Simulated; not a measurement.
**C₂H₉BFGaSeSi: a spread of methods and bases**

Aim: run C₂H₉BFGaSeSi under a spread of inputs, and see what each costs and gives.

Computed with an electronic-structure code, Gaussian basis. Level: the settings change from run to run.

## Step 1: The molecule

An earlier PBE0-D4 in a triple-zeta def2 set relaxation fixed the geometry.

16 atoms, charge 0, spin multiplicity 1.

Atoms are counted from 1 here; the program's logs count them from 0.

Bond lengths: B1–C2 1.596 Å, B1–Se6 2.138 Å, B1–H8 1.203 Å, B1–H9 1.200 Å, C2–F3 1.333 Å, C2–C4 1.362 Å, C4–Ga5 2.294 Å, C4–H10 1.082 Å, C4–H11 1.085 Å, Ga5–Se6 2.504 Å, Ga5–H12 1.559 Å, Ga5–H13 1.562 Å, Se6–Si7 2.296 Å, Si7–H14 1.482 Å, Si7–H15 1.479 Å, Si7–H16 1.483 Å. Angles: C2–B1–Se6 101.9°, C2–B1–H8 111.9°, C2–B1–H9 114.0°, Se6–B1–H8 102.6°, Se6–B1–H9 108.1°, H8–B1–H9 116.4°, B1–C2–F3 116.7°, B1–C2–C4 127.6°, F3–C2–C4 115.5°, C2–C4–Ga5 85.4°, C2–C4–H10 117.9°, C2–C4–H11 120.7°, Ga5–C4–H10 96.1°, Ga5–C4–H11 104.6°, H10–C4–H11 118.7°, C4–Ga5–Se6 97.1°, C4–Ga5–H12 99.8°, C4–Ga5–H13 105.9° and more.

As a file:

```xyz
16
C2H9BFGaSeSi
B    -0.56229   -1.55993   -0.32754
C     0.73613   -0.82222   -0.88956
F     1.81538   -0.83029   -0.10693
C     0.84284   -0.07981   -2.02696
Ga   -0.22645    1.56412   -0.83595
Se   -1.62486    0.05330    0.58910
Si   -0.41381    0.30141    2.52417
H    -1.30550   -1.89593   -1.21165
H    -0.33018   -2.38131    0.51602
H     0.07470   -0.19473   -2.78098
H     1.79181    0.36301   -2.31223
H    -1.10672    2.18107   -1.96555
H     0.87250    2.23421    0.04854
H    -0.84092   -0.77850    3.44510
H     1.03638    0.21629    2.24615
H    -0.75901    1.62933    3.08828
```

## Step 2: wB97X/cc-pVDZ

This run has charge -1, multiplicity 2, atoms shaken by 0.15 Å, finite nuclei, the search for lower states set to light.

Input file in.yaml:

```yaml
crystal:
  periodic: [false, false, false]
  atoms:
    - {symbol: B, position_ang: [-0.801219, -1.624736, -0.273364]}
    - {symbol: C, position_ang: [0.929535, -0.959530, -0.706738]}
    - {symbol: F, position_ang: [1.794604, -1.175598, -0.185019]}
    - {symbol: C, position_ang: [0.693146, 0.081066, -2.366025]}
    - {symbol: Ga, position_ang: [-0.235151, 1.501167, -0.714109]}
    - {symbol: Se, position_ang: [-1.532565, 0.040967, 0.597324]}
    - {symbol: Si, position_ang: [-0.287406, 0.339011, 2.665138]}
    - {symbol: H, position_ang: [-1.310867, -1.792039, -1.187506]}
    - {symbol: H, position_ang: [-0.450500, -2.367119, 0.620038]}
    - {symbol: H, position_ang: [0.017699, -0.072061, -2.773357]}
    - {symbol: H, position_ang: [1.959982, 0.419851, -2.608252]}
    - {symbol: H, position_ang: [-1.023289, 2.161120, -1.872493]}
    - {symbol: H, position_ang: [0.759209, 2.163318, -0.266497]}
    - {symbol: H, position_ang: [-0.786224, -0.597531, 3.320561]}
    - {symbol: H, position_ang: [0.979030, 0.292550, 1.995975]}
    - {symbol: H, position_ang: [-0.999838, 1.695615, 3.065514]}
basis:
  gaussian: {orbitals: cc-pVDZ, nuclear_model: gaussian}
total_charge: -1
magnetization: {spin_polarized: true, initial_magnetization: 1}
hamiltonian: {xc: {name: wB97X}}
scf: {lower_state_search: light}
output: {forces: true}
```

Command:

```sh
$ dft run in.yaml --threads 2 --pin off --events-out ev --progress --plain --max-ram 32768MiB --backend cpu
```

Output, cut to the lines that bear on the results:

```text
Functional definition: wB97X
  name "wB97X"
  cite "Chai & Head-Gordon, J. Chem. Phys. 128, 084106 (2008) doi:10.1063/1.2834918"
  cite "Becke, J. Chem. Phys. 107, 8554 (1997) doi:10.1063/1.475007"
[...]
  # The coefficients of nought are those of the uniform gas.
[...]
      + exact_x_lr(omega)
[...]
      + integral(e_c_pw_opposite_spin*poly(b97_u_opposite, 1, cos1, cos2, cos3, cos4))
1738 factors; integrals over basis functions are off by at most 9.7e-4 eV
531 factors; integrals over basis functions are off by at most 7.7e-6 eV
[...]
mean field -131203.89956156 eV, -4821.6543756901 hartree, gradient 1.9e-5 eV, S^2 0.755434; 4 other end points of the search recorded, 0 dependent functions left out
[...]
reference -131203.89952409 eV, -4821.6543743130 hartree; 58, 57 occupied and 115, 116 virtual orbitals, 1738 factors
Total energy: -131203.89952409 eV, -4821.6543743130 hartree
Atom 0 at    -0.801219    -1.624736    -0.273364 Å, force     5.839985     2.110725     4.418914 eV/Å
Atom 1 at     0.929535    -0.959530    -0.706738 Å, force   -30.203800     6.057498   -19.531518 eV/Å
Atom 2 at     1.794604    -1.175598    -0.185019 Å, force    25.941172    -5.203974    14.517860 eV/Å
Atom 3 at     0.693146     0.081066    -2.366025 Å, force    27.514695     4.636568    19.205100 eV/Å
Atom 4 at    -0.235151     1.501167    -0.714109 Å, force    -4.751714    -3.832589    -4.872398 eV/Å
Atom 5 at    -1.532565     0.040967     0.597324 Å, force    -1.988113     0.302323    -0.351023 eV/Å
Atom 6 at    -0.287406     0.339011     2.665138 Å, force     2.244120     6.940008    -0.681927 eV/Å
Atom 7 at    -1.310867    -1.792039    -1.187506 Å, force    -2.372646    -1.352878    -4.384716 eV/Å
Atom 8 at    -0.450500    -2.367119     0.620038 Å, force    -0.556110    -0.780822    -0.024950 eV/Å
Atom 9 at     0.017699    -0.072061    -2.773357 Å, force   -21.015573    -5.502135   -13.513438 eV/Å
Atom 10 at     1.959982     0.419851    -2.608252 Å, force    -4.667598    -0.988140    -0.042781 eV/Å
Atom 11 at    -1.023289     2.161120    -1.872493 Å, force    -0.762726     0.527473    -0.167395 eV/Å
Atom 12 at     0.759209     2.163318    -0.266497 Å, force     6.088849     4.084725     3.366442 eV/Å
Atom 13 at    -0.786224    -0.597531     3.320561 Å, force    -2.953691    -5.999016     3.648206 eV/Å
Atom 14 at     0.979030     0.292550     1.995975 Å, force     1.252519    -0.208414    -0.893745 eV/Å
Atom 15 at    -0.999838     1.695615     3.065514 Å, force     0.390630    -0.791352    -0.692631 eV/Å
Dipole moment:     0.418615    -0.355664    -0.501054 e Å
```

Wall time 2 min (2 threads of AMD EPYC 7R13, shared host); peak memory 1.6 GiB.

Largest force 36.475 eV/Å, ⟨S²⟩ 0.755.

## Step 3: RPA/STO-3G

Set apart from the defaults: unrestricted orbitals, atoms shaken by 0.08 Å, density fitting with cc-pVTZ-jkfit, high accuracy.

Input file in.yaml:

```yaml
crystal:
  periodic: [false, false, false]
  atoms:
    - {symbol: B, position_ang: [-0.440717, -1.509255, -0.327527]}
    - {symbol: C, position_ang: [0.571943, -0.830213, -0.906906]}
    - {symbol: F, position_ang: [1.757137, -0.930518, -0.100323]}
    - {symbol: C, position_ang: [0.727019, -0.111015, -2.037411]}
    - {symbol: Ga, position_ang: [-0.132763, 1.508859, -0.693885]}
    - {symbol: Se, position_ang: [-1.788961, 0.089831, 0.623081]}
    - {symbol: Si, position_ang: [-0.409358, 0.257422, 2.573806]}
    - {symbol: H, position_ang: [-1.319905, -2.122899, -1.148419]}
    - {symbol: H, position_ang: [-0.362837, -2.449987, 0.449390]}
    - {symbol: H, position_ang: [-0.000940, -0.103245, -2.826331]}
    - {symbol: H, position_ang: [1.758132, 0.249250, -2.250115]}
    - {symbol: H, position_ang: [-1.020271, 2.200211, -1.932499]}
    - {symbol: H, position_ang: [0.995491, 2.267792, -0.054445]}
    - {symbol: H, position_ang: [-0.918865, -0.789061, 3.471957]}
    - {symbol: H, position_ang: [1.134806, 0.378986, 2.301387]}
    - {symbol: H, position_ang: [-0.699384, 1.720998, 2.968292]}
basis:
  gaussian: {orbitals: STO-3G, fitting: {mean_field: cc-pVTZ-jkfit}}
magnetization: {spin_polarized: true, initial_magnetization: 0}
hamiltonian: {xc: {name: HF}}
correlation: {method: rpa}
accuracy: high
```

Same command.

Output, cut to the lines that bear on the results:

```text
Functional definition: HF
  name "HF"
  cite "Fock, Z. Phys. 61, 126 (1930) doi:10.1007/BF01340294"
  parent pbe
[...]
1121 factors; integrals over basis functions are off by at most 1.8e-2 eV
[...]
mean field -129592.88533498 eV, -4762.4506948479 hartree, gradient 2.4e-8 eV, S^2 1.037729; 17 other end points of the search recorded, 0 dependent functions left out
27 core orbitals not correlated: weight in the atoms' cores, before any rotation towards them, 0.999 or more for the frozen orbitals, at most 0.001 for the correlated occupied ones
reference -129592.88533498 eV, -4762.4506948479 hartree; 30, 30 occupied and 17, 17 virtual orbitals, 1121 factors
Total energy: -129602.42249656 eV, -4762.8011790716 hartree
```

Wall time 46 s (2 threads of AMD EPYC 7R13, shared host).

⟨S²⟩ 1.038. The spin excess of 1.04 shows a contaminated determinant.

## Step 4: HSE06/def2-SVP

Options: charge +1, multiplicity 2, restricted open-shell orbitals, D3(BJ) with three-body dispersion, the search for lower states set to light.

Input file in.yaml:

```yaml
crystal:
  periodic: [false, false, false]
  atoms:
    - {symbol: B, position_ang: [-0.562287, -1.559930, -0.327542]}
    - {symbol: C, position_ang: [0.736131, -0.822225, -0.889558]}
    - {symbol: F, position_ang: [1.815383, -0.830286, -0.106930]}
    - {symbol: C, position_ang: [0.842843, -0.079806, -2.026957]}
    - {symbol: Ga, position_ang: [-0.226455, 1.564123, -0.835951]}
    - {symbol: Se, position_ang: [-1.624860, 0.053295, 0.589103]}
    - {symbol: Si, position_ang: [-0.413815, 0.301414, 2.524172]}
    - {symbol: H, position_ang: [-1.305502, -1.895935, -1.211655]}
    - {symbol: H, position_ang: [-0.330178, -2.381306, 0.516017]}
    - {symbol: H, position_ang: [0.074701, -0.194735, -2.780981]}
    - {symbol: H, position_ang: [1.791809, 0.363011, -2.312227]}
    - {symbol: H, position_ang: [-1.106719, 2.181071, -1.965550]}
    - {symbol: H, position_ang: [0.872495, 2.234208, 0.048540]}
    - {symbol: H, position_ang: [-0.840916, -0.778503, 3.445104]}
    - {symbol: H, position_ang: [1.036378, 0.216289, 2.246153]}
    - {symbol: H, position_ang: [-0.759006, 1.629326, 3.088283]}
basis:
  gaussian: {orbitals: def2-SVP}
total_charge: 1
magnetization: {spin_polarized: false, initial_magnetization: 1}
hamiltonian: {xc: {name: HSE06}, dispersion: d3bjatm}
scf: {lower_state_search: light}
output: {forces: true}
```

Launched as before.

Output, cut to the lines that bear on the results:

```text
Functional definition: HSE06
  name "HSE06"
  cite "Heyd, Scuseria & Ernzerhof, J. Chem. Phys. 118, 8207 (2003) doi:10.1063/1.1564060"
  cite "Krukau, Vydrov, Izmaylov & Scuseria, J. Chem. Phys. 125, 224106 (2006) doi:10.1063/1.2404663"
  cite "Heyd & Scuseria, J. Chem. Phys. 120, 7274 (2004) doi:10.1063/1.1668634"
  cite "Ernzerhof & Perdew, J. Chem. Phys. 109, 3313 (1998) doi:10.1063/1.476928"
  cite "Perdew, Burke & Ernzerhof, Phys. Rev. Lett. 77, 3865 (1996) doi:10.1103/PhysRevLett.77.3865"
  parent pbe
[...]
  # The whole range is PBE's own exchange, as in plane waves. The composition of these papers is wPBEh.
[...]
1825 factors; integrals over basis functions are off by at most 1.2e-3 eV
140 factors; integrals over basis functions are off by at most 3.2e-7 eV
[...]
Atom 6 at    -0.413815     0.301414     2.524172 Å, force     0.153957     0.051992     1.213711 eV/Å
Atom 7 at    -1.305502    -1.895935    -1.211655 Å, force    -0.246114     0.164947    -0.079065 eV/Å
Atom 8 at    -0.330178    -2.381306     0.516017 Å, force    -0.131691     0.124534     0.630164 eV/Å
Atom 9 at     0.074701    -0.194735    -2.780981 Å, force    -0.305536     0.003991    -0.324826 eV/Å
Atom 10 at     1.791809     0.363011    -2.312227 Å, force     0.361892     0.224034    -0.103910 eV/Å
Atom 11 at    -1.106719     2.181071    -1.965550 Å, force    -0.075974    -0.294404    -0.203426 eV/Å
Atom 12 at     0.872495     2.234208     0.048540 Å, force    -0.005117    -0.239039     0.003715 eV/Å
Atom 13 at    -0.840916    -0.778503     3.445104 Å, force    -0.112236    -0.107579    -0.109132 eV/Å
Atom 14 at     1.036378     0.216289     2.246153 Å, force     0.158045    -0.004945    -0.363214 eV/Å
Atom 15 at    -0.759006     1.629326     3.088283 Å, force    -0.103079     0.174838    -0.144734 eV/Å
Dipole moment:     0.181107     0.112311    -0.227072 e Å
```

Wall time 59 s (2 threads of AMD EPYC 7R13, shared host); peak memory 1.1 GiB.

Largest force 2.566 eV/Å.

## Step 5: wB97X-V/aug-cc-pVDZ

This run has charge -1, multiplicity 2.

Changes to in.yaml since step 4:

```diff
@@ -20,7 +20,6 @@
 basis:
-  gaussian: {orbitals: def2-SVP}
-total_charge: 1
-magnetization: {spin_polarized: false, initial_magnetization: 1}
-hamiltonian: {xc: {name: HSE06}, dispersion: d3bjatm}
-scf: {lower_state_search: light}
+  gaussian: {orbitals: aug-cc-pVDZ}
+total_charge: -1
+magnetization: {spin_polarized: true, initial_magnetization: 1}
+hamiltonian: {xc: {name: wB97X-V}}
 output: {forces: true}
```

Command:

```sh
$ dft run in.yaml --threads 2 --pin off --events-out ev --progress --plain --max-ram 32768MiB --backend cuda --devices 0, --max-vram 18GiB
```

Output, cut to the lines that bear on the results:

```text
Functional definition: wB97X-V
  name "wB97X-V"
  cite "Mardirossian & Head-Gordon, Phys. Chem. Chem. Phys. 16, 9904 (2014) doi:10.1039/C3CP54374A"
  cite "Becke, J. Chem. Phys. 107, 8554 (1997) doi:10.1063/1.475007"
  cite "Vydrov & Van Voorhis, J. Chem. Phys. 133, 244103 (2010) doi:10.1063/1.3521275"
[...]
      + integral(e_c_pw_opposite_spin*poly(b97_u_opposite, cos0, cos1)) + vv10(b, c)
2764 factors; integrals over basis functions are off by at most 6.7e-4 eV
1088 factors; integrals over basis functions are off by at most 3.8e-6 eV
[...]
mean field -131205.19099820 eV, -4821.7018351113 hartree, gradient 6.0e-5 eV, S^2 0.758281; 6 other end points of the search recorded, 0 dependent functions left out
[...]
reference -131205.19099713 eV, -4821.7018350717 hartree; 58, 57 occupied and 214, 215 virtual orbitals, 2764 factors
Total energy: -131205.19099713 eV, -4821.7018350717 hartree
[...]
Atom 6 at    -0.413815     0.301414     2.524172 Å, force    -0.276104     0.008092    -0.765605 eV/Å
Atom 7 at    -1.305502    -1.895935    -1.211655 Å, force    -0.451946    -0.099415    -0.202265 eV/Å
Atom 8 at    -0.330178    -2.381306     0.516017 Å, force    -0.054473    -0.314873     0.405294 eV/Å
Atom 9 at     0.074701    -0.194735    -2.780981 Å, force    -0.022323    -0.259896    -0.450704 eV/Å
Atom 10 at     1.791809     0.363011    -2.312227 Å, force     0.331658    -0.083809    -0.259472 eV/Å
Atom 11 at    -1.106719     2.181071    -1.965550 Å, force    -0.473385     0.500883     0.083663 eV/Å
Atom 12 at     0.872495     2.234208     0.048540 Å, force    -0.065768     0.267162     0.268181 eV/Å
Atom 13 at    -0.840916    -0.778503     3.445104 Å, force    -0.033171    -0.171239     0.288036 eV/Å
Atom 14 at     1.036378     0.216289     2.246153 Å, force     0.229894    -0.019359     0.072609 eV/Å
Atom 15 at    -0.759006     1.629326     3.088283 Å, force     0.013762     0.183980     0.264449 eV/Å
Dipole moment:    -0.102270     0.339177     0.504414 e Å
```

Wall time 22 s (1 × H100 (card shared with other runs) with 2 threads of AMD EPYC 7R13, shared host); peak host memory 1.2 GiB.

Largest force 4.688 eV/Å, ⟨S²⟩ 0.758.

(Continued in part 2 of 2.)
